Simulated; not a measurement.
# C3H10Si2: one molecule under many settings

Aim: run C3H10Si2 under a spread of inputs, and see what each costs and gives.

Computed with an electronic-structure code, Gaussian basis. Level: the settings change from run to run.

### 1 The geometry

An earlier PBE0-D4 in a triple-zeta def2 set relaxation fixed the geometry.

SMILES `C=C([SiH3])[SiH2]C`, 15 atoms, charge 0, spin multiplicity 1.

Atoms are counted from 1 here; the program's logs count them from 0.

Bond lengths: C1–C2 1.337 Å, C1–H6 1.089 Å, C1–H7 1.089 Å, C2–Si3 1.864 Å, C2–Si4 1.869 Å, Si3–H8 1.489 Å, Si3–H9 1.488 Å, Si3–H10 1.489 Å, Si4–C5 1.870 Å, Si4–H11 1.491 Å, Si4–H12 1.491 Å, C5–H13 1.093 Å, C5–H14 1.093 Å, C5–H15 1.093 Å. Angles: C2–C1–H6 122.5°, C2–C1–H7 122.1°, H6–C1–H7 115.4°, C1–C2–Si3 119.1°, C1–C2–Si4 119.5°, Si3–C2–Si4 121.4°, C2–Si3–H8 110.7°, C2–Si3–H9 109.7°, C2–Si3–H10 110.7°, H8–Si3–H9 109.4°, H8–Si3–H10 107.2°, H9–Si3–H10 109.1°, C2–Si4–C5 111.4°, C2–Si4–H11 107.9°, C2–Si4–H12 109.2°, C5–Si4–H11 110.7°, C5–Si4–H12 109.1°, H11–Si4–H12 108.5° and more.

### 2 rPW86-PBE/ANO-RCC-VTZP

Set apart from the defaults: multiplicity 3, density fitting with cc-pVTZ-jkfit.

The input, in.yaml:

```yaml
crystal:
  periodic: [false, false, false]
  atoms:
    - {symbol: C, position_ang: [-0.109049, 1.043461, 1.828750]}
    - {symbol: C, position_ang: [-0.359766, 0.298025, 0.747147]}
    - {symbol: Si, position_ang: [-1.951805, 0.561138, -0.186437]}
    - {symbol: Si, position_ang: [0.889769, -0.979176, 0.198805]}
    - {symbol: C, position_ang: [1.505394, -0.630648, -1.532626]}
    - {symbol: H, position_ang: [-0.800940, 1.803747, 2.188941]}
    - {symbol: H, position_ang: [0.803347, 0.928913, 2.412670]}
    - {symbol: H, position_ang: [-2.745134, -0.697373, -0.236623]}
    - {symbol: H, position_ang: [-2.752330, 1.624919, 0.478404]}
    - {symbol: H, position_ang: [-1.676676, 0.965717, -1.593124]}
    - {symbol: H, position_ang: [2.018992, -0.963586, 1.171970]}
    - {symbol: H, position_ang: [0.257254, -2.328947, 0.228295]}
    - {symbol: H, position_ang: [1.974626, 0.354498, -1.586298]}
    - {symbol: H, position_ang: [2.241459, -1.377873, -1.838640]}
    - {symbol: H, position_ang: [0.683158, -0.653614, -2.252036]}
basis:
  gaussian: {orbitals: ANO-RCC-VTZP, fitting: {mean_field: cc-pVTZ-jkfit}}
magnetization: {spin_polarized: true, initial_magnetization: 2}
hamiltonian: {xc: {name: rPW86-PBE}}
output: {forces: true}
```

The run is started by

```sh
$ dft run in.yaml --threads 4 --pin off --events-out ev --progress --plain --max-ram 10444MiB
```

The program printed, shortened:

```text
Functional definition: rPW86-PBE
  name "rPW86-PBE"
  cite "Murray, Lee & Langreth, J. Chem. Theory Comput. 5, 2754 (2009) doi:10.1021/ct900365q"
  cite "Perdew, Burke & Ernzerhof, Phys. Rev. Lett. 77, 3865 (1996) doi:10.1103/PhysRevLett.77.3865"
  parent pbe
[...]
779 factors; integrals over basis functions are off by at most 4.4e-1 eV
[...]
mean field -19085.73773118 eV, -701.3879248432 hartree, gradient 6.3e-5 eV, S^2 2.006658; 3 other end points of the search recorded, 0 dependent functions left out
[...]
reference -19085.73794340 eV, -701.3879326420 hartree; 29, 27 occupied and 269, 271 virtual orbitals, 779 factors
Total energy: -19085.73794340 eV, -701.3879326420 hartree
Relativity: scalar
Atom 0 at    -0.109049     1.043461     1.828750 Å, force     1.694647     4.988058     7.251972 eV/Å
Atom 1 at    -0.359766     0.298025     0.747147 Å, force    -1.650357    -4.841930    -7.059375 eV/Å
Atom 2 at    -1.951805     0.561138    -0.186437 Å, force     0.341700    -0.177758     0.089229 eV/Å
Atom 3 at     0.889769    -0.979176     0.198805 Å, force    -0.436307     0.152868     0.246646 eV/Å
Atom 4 at     1.505394    -0.630648    -1.532626 Å, force     0.178465     0.018387    -0.423527 eV/Å
Atom 5 at    -0.800940     1.803747     2.188941 Å, force     0.081705     0.029312     0.128399 eV/Å
Atom 6 at     0.803347     0.928913     2.412670 Å, force    -0.033733     0.117756     0.095482 eV/Å
Atom 7 at    -2.745134    -0.697373    -0.236623 Å, force    -0.162286    -0.118687    -0.089497 eV/Å
Atom 8 at    -2.752330     1.624919     0.478404 Å, force    -0.049352     0.049696     0.017936 eV/Å
Atom 9 at    -1.676676     0.965717    -1.593124 Å, force    -0.071844     0.037513    -0.209363 eV/Å
Atom 10 at     2.018992    -0.963586     1.171970 Å, force     0.062310    -0.014283     0.044302 eV/Å
Atom 11 at     0.257254    -2.328947     0.228295 Å, force     0.001429    -0.209968    -0.050686 eV/Å
Atom 12 at     1.974626     0.354498    -1.586298 Å, force     0.023863     0.052211     0.011301 eV/Å
Atom 13 at     2.241459    -1.377873    -1.838640 Å, force     0.083833    -0.086879    -0.029556 eV/Å
Atom 14 at     0.683158    -0.653614    -2.252036 Å, force    -0.064074     0.003704    -0.023261 eV/Å
Dipole moment:     0.107414     0.045993    -0.103792 e Å
```

It took 37 s on 4 threads of Arm Neoverse V2, shared host; peak memory 0.91 GiB.

Largest force 8.963 eV/Å, dipole 0.75 D, ⟨S²⟩ 2.007.

### 3 revPBE0/6-31G*

This run has atoms shaken by 0.15 Å, high accuracy.

The input, in.yaml:

```yaml
crystal:
  periodic: [false, false, false]
  atoms:
    - {symbol: C, position_ang: [0.141642, 1.235572, 1.761681]}
    - {symbol: C, position_ang: [-0.031529, 0.265076, 0.739040]}
    - {symbol: Si, position_ang: [-1.933689, 0.563782, -0.188740]}
    - {symbol: Si, position_ang: [0.994567, -1.115596, -0.013663]}
    - {symbol: C, position_ang: [1.654245, -0.588082, -1.404611]}
    - {symbol: H, position_ang: [-0.894587, 1.927126, 2.048953]}
    - {symbol: H, position_ang: [0.657914, 0.860817, 2.626674]}
    - {symbol: H, position_ang: [-2.564918, -0.713241, -0.272133]}
    - {symbol: H, position_ang: [-2.462814, 1.632808, 0.483991]}
    - {symbol: H, position_ang: [-1.648466, 1.177747, -1.661055]}
    - {symbol: H, position_ang: [2.036152, -0.989840, 1.145827]}
    - {symbol: H, position_ang: [0.382043, -2.549382, -0.015205]}
    - {symbol: H, position_ang: [2.007349, 0.154745, -1.801555]}
    - {symbol: H, position_ang: [2.223829, -1.255202, -1.860647]}
    - {symbol: H, position_ang: [0.667896, -0.759326, -2.142340]}
basis:
  gaussian: {orbitals: "6-31G*"}
hamiltonian: {xc: {name: revPBE0}}
accuracy: high
output: {forces: true}
```

Same command.

The program printed, shortened:

```text
Functional definition: revPBE0
  name "revPBE0"
  cite "Zhang & Yang, Phys. Rev. Lett. 80, 890 (1998) doi:10.1103/PhysRevLett.80.890"
  cite "Adamo & Barone, J. Chem. Phys. 110, 6158 (1999) doi:10.1063/1.478522"
  cite "Perdew, Burke & Ernzerhof, Phys. Rev. Lett. 77, 3865 (1996) doi:10.1103/PhysRevLett.77.3865"
[...]
2488 factors; integrals over basis functions are off by at most 5.7e-9 eV
[...]
mean field -19018.44510378 eV, -698.9149663989 hartree, gradient 5.5e-8 eV, S^2 0.000000; 0 other end points of the search recorded, 0 dependent functions left out
[...]
reference -19018.44510768 eV, -698.9149665420 hartree; 28, 28 occupied and 75, 75 virtual orbitals, 2488 factors
Total energy: -19018.44510768 eV, -698.9149665420 hartree
Atom 0 at     0.141642     1.235572     1.761681 Å, force    -4.638692    -2.233587    -1.197737 eV/Å
[...]
Atom 5 at    -0.894587     1.927126     2.048953 Å, force     3.464961    -1.597743    -0.862513 eV/Å
Atom 6 at     0.657914     0.860817     2.626674 Å, force     1.259853     0.739095     0.420612 eV/Å
Atom 7 at    -2.564918    -0.713241    -0.272133 Å, force    -0.929052    -0.972480     0.001527 eV/Å
Atom 8 at    -2.462814     1.632808     0.483991 Å, force    -1.639626     1.832562     1.558717 eV/Å
Atom 9 at    -1.648466     1.177747    -1.661055 Å, force    -0.542418    -0.895494     1.315683 eV/Å
Atom 10 at     2.036152    -0.989840     1.145827 Å, force    -0.168310    -0.908047    -0.672969 eV/Å
Atom 11 at     0.382043    -2.549382    -0.015205 Å, force     0.273861     1.180510    -0.248866 eV/Å
Atom 12 at     2.007349     0.154745    -1.801555 Å, force     3.741943     9.690680    -3.005475 eV/Å
Atom 13 at     2.223829    -1.255202    -1.860647 Å, force     3.016318    -4.103345    -1.709110 eV/Å
Atom 14 at     0.667896    -0.759326    -2.142340 Å, force     1.942178     0.545222     1.443456 eV/Å
Dipole moment:    -0.113516    -0.174174    -0.274735 e Å
```

Wall time 6.5 s (4 threads of Arm Neoverse V2, shared host).

Largest force 10.814 eV/Å, dipole 1.65 D.

### 4 BHLYP/def2-SVP

Set apart from the defaults: unrestricted orbitals, density fitting with def2-universal-jkfit, the search for lower states set to full.

The input, in.yaml:

```yaml
crystal:
  periodic: [false, false, false]
  atoms:
    - {symbol: C, position_ang: [-0.109049, 1.043461, 1.828750]}
    - {symbol: C, position_ang: [-0.359766, 0.298025, 0.747147]}
    - {symbol: Si, position_ang: [-1.951805, 0.561138, -0.186437]}
    - {symbol: Si, position_ang: [0.889769, -0.979176, 0.198805]}
    - {symbol: C, position_ang: [1.505394, -0.630648, -1.532626]}
    - {symbol: H, position_ang: [-0.800940, 1.803747, 2.188941]}
    - {symbol: H, position_ang: [0.803347, 0.928913, 2.412670]}
    - {symbol: H, position_ang: [-2.745134, -0.697373, -0.236623]}
    - {symbol: H, position_ang: [-2.752330, 1.624919, 0.478404]}
    - {symbol: H, position_ang: [-1.676676, 0.965717, -1.593124]}
    - {symbol: H, position_ang: [2.018992, -0.963586, 1.171970]}
    - {symbol: H, position_ang: [0.257254, -2.328947, 0.228295]}
    - {symbol: H, position_ang: [1.974626, 0.354498, -1.586298]}
    - {symbol: H, position_ang: [2.241459, -1.377873, -1.838640]}
    - {symbol: H, position_ang: [0.683158, -0.653614, -2.252036]}
basis:
  gaussian: {orbitals: def2-SVP, fitting: {mean_field: def2-universal-jkfit}}
magnetization: {spin_polarized: true, initial_magnetization: 0}
hamiltonian: {xc: {name: BHLYP}}
scf: {lower_state_search: full}
```

The command is unchanged.

The program printed:

```text
Functional definition: BHLYP
  name "BHLYP"
  cite "Becke, J. Chem. Phys. 98, 1372 (1993) doi:10.1063/1.464304"
  cite "Becke, Phys. Rev. A 38, 3098 (1988) doi:10.1103/PhysRevA.38.3098"
  cite "Lee, Yang & Parr, Phys. Rev. B 37, 785 (1988) doi:10.1103/PhysRevB.37.785"
  parameter a = 0.5
  exchange = (1 - a)*b88_x + a*exact_x
  correlation = lyp_c
661 factors; integrals over basis functions are off by at most 3.4e-1 eV
mean field evaluation 1: about -19014.6133 eV, gradient 3.1e1 eV
mean field evaluation 2: about -19014.6107 eV, gradient 3.1e1 eV
mean field evaluation 4: about -19019.3965 eV, gradient 1.8e0 eV
mean field evaluation 8: about -19019.4152 eV, gradient 4.9e-2 eV
mean field -19019.41526112 eV, -698.9506190233 hartree, gradient 3.7e-5 eV, S^2 0.000000; 0 other end points of the search recorded, 0 dependent functions left out
reference -19019.41547061 eV, -698.9506267223 hartree; 28, 28 occupied and 100, 100 virtual orbitals, 661 factors
Total energy: -19019.41547061 eV, -698.9506267223 hartree
```

Run time: 2.4 s. Hardware: 4 threads of Arm Neoverse V2, shared host.

⟨S²⟩ 0.000.

### 5 BLYP/def2-mTZVP

Options: density fitting with cc-pVTZ-jkfit.

in.yaml: that of step 4 with these lines changed.

```diff
@@ -19,5 +19,4 @@
 basis:
-  gaussian: {orbitals: def2-SVP, fitting: {mean_field: def2-universal-jkfit}}
-magnetization: {spin_polarized: true, initial_magnetization: 0}
-hamiltonian: {xc: {name: BHLYP}}
-scf: {lower_state_search: full}
+  gaussian: {orbitals: def2-mTZVP, fitting: {mean_field: cc-pVTZ-jkfit}}
+hamiltonian: {xc: {name: BLYP}}
+output: {forces: true}
```

Same command.

The program printed, shortened:

```text
Functional definition: BLYP
  name "BLYP"
  cite "Becke, Phys. Rev. A 38, 3098 (1988) doi:10.1103/PhysRevA.38.3098"
  cite "Lee, Yang & Parr, Phys. Rev. B 37, 785 (1988) doi:10.1103/PhysRevB.37.785"
[...]
779 factors; integrals over basis functions are off by at most 1.6e-1 eV
[...]
mean field -19027.45306853 eV, -699.2460029977 hartree, gradient 4.0e-5 eV, S^2 0.000000; 0 other end points of the search recorded, 0 dependent functions left out
[...]
reference -19027.45351844 eV, -699.2460195314 hartree; 28, 28 occupied and 103, 103 virtual orbitals, 779 factors
Total energy: -19027.45351844 eV, -699.2460195314 hartree
Atom 0 at    -0.109049     1.043461     1.828750 Å, force     0.085307     0.262687     0.386507 eV/Å
Atom 1 at    -0.359766     0.298025     0.747147 Å, force    -0.051549    -0.140663    -0.183160 eV/Å
[...]
Atom 5 at    -0.800940     1.803747     2.188941 Å, force    -0.066152     0.151359     0.126975 eV/Å
Atom 6 at     0.803347     0.928913     2.412670 Å, force     0.129809     0.041143     0.153695 eV/Å
Atom 7 at    -2.745134    -0.697373    -0.236623 Å, force    -0.076043    -0.070668    -0.019149 eV/Å
Atom 8 at    -2.752330     1.624919     0.478404 Å, force    -0.075681     0.068192     0.022920 eV/Å
Atom 9 at    -1.676676     0.965717    -1.593124 Å, force    -0.017251     0.029654    -0.097050 eV/Å
Atom 10 at     2.018992    -0.963586     1.171970 Å, force     0.085977    -0.024745     0.064593 eV/Å
Atom 11 at     0.257254    -2.328947     0.228295 Å, force    -0.023279    -0.110030     0.007731 eV/Å
Atom 12 at     1.974626     0.354498    -1.586298 Å, force     0.098745     0.159994    -0.070373 eV/Å
Atom 13 at     2.241459    -1.377873    -1.838640 Å, force     0.143057    -0.103629    -0.113924 eV/Å
Atom 14 at     0.683158    -0.653614    -2.252036 Å, force    -0.083965     0.004936    -0.176597 eV/Å
Dipole moment:     0.104414     0.097982    -0.004593 e Å
```

Wall time 1.7 s (4 threads of Arm Neoverse V2, shared host).

Largest force 0.475 eV/Å, dipole 0.69 D.

### 6 CAM-B3LYP/cc-pVTZ-DK

Options: multiplicity 3.

in.yaml: that of step 5 with these lines changed.

```diff
@@ -19,4 +19,4 @@
 basis:
-  gaussian: {orbitals: def2-mTZVP, fitting: {mean_field: cc-pVTZ-jkfit}}
-hamiltonian: {xc: {name: BLYP}}
-output: {forces: true}
+  gaussian: {orbitals: cc-pVTZ-DK}
+magnetization: {spin_polarized: true, initial_magnetization: 2}
+hamiltonian: {xc: {name: CAM-B3LYP}}
```

Same command.

The program printed, shortened:

```text
Functional definition: CAM-B3LYP
  name "CAM-B3LYP"
  cite "Yanai, Tew & Handy, Chem. Phys. Lett. 393, 51 (2004) doi:10.1016/j.cplett.2004.06.011"
  cite "Iikura, Tsuneda, Yanai & Hirao, J. Chem. Phys. 115, 3540 (2001) doi:10.1063/1.1383587"
  cite "Becke, Phys. Rev. A 38, 3098 (1988) doi:10.1103/PhysRevA.38.3098"
  cite "Lee, Yang & Parr, Phys. Rev. B 37, 785 (1988) doi:10.1103/PhysRevB.37.785"
  cite "Vosko, Wilk & Nusair, Can. J. Phys. 58, 1200 (1980) doi:10.1139/p80-159"
[...]
  # Exact exchange under (alpha + beta erf(omega r))/r, Becke's under what is left of 1/r.
[...]
1665 factors; their error is unknown
453 factors; integrals over basis functions are off by at most 1.4e-5 eV
[...]
mean field -19059.15692855 eV, -700.4110983635 hartree, gradient 5.0e-5 eV, S^2 2.007285; 2 other end points of the search recorded, 0 dependent functions left out
reference -19059.15708682 eV, -700.4111041800 hartree; 29, 27 occupied and 269, 271 virtual orbitals, 1665 factors
Total energy: -19059.15708682 eV, -700.4111041800 hartree
Relativity: scalar
```

Run time: 16 s. Hardware: 4 threads of Arm Neoverse V2, shared host; peak memory 1.5 GiB.

⟨S²⟩ 2.007.

(Part 1 of 2 ends here.)
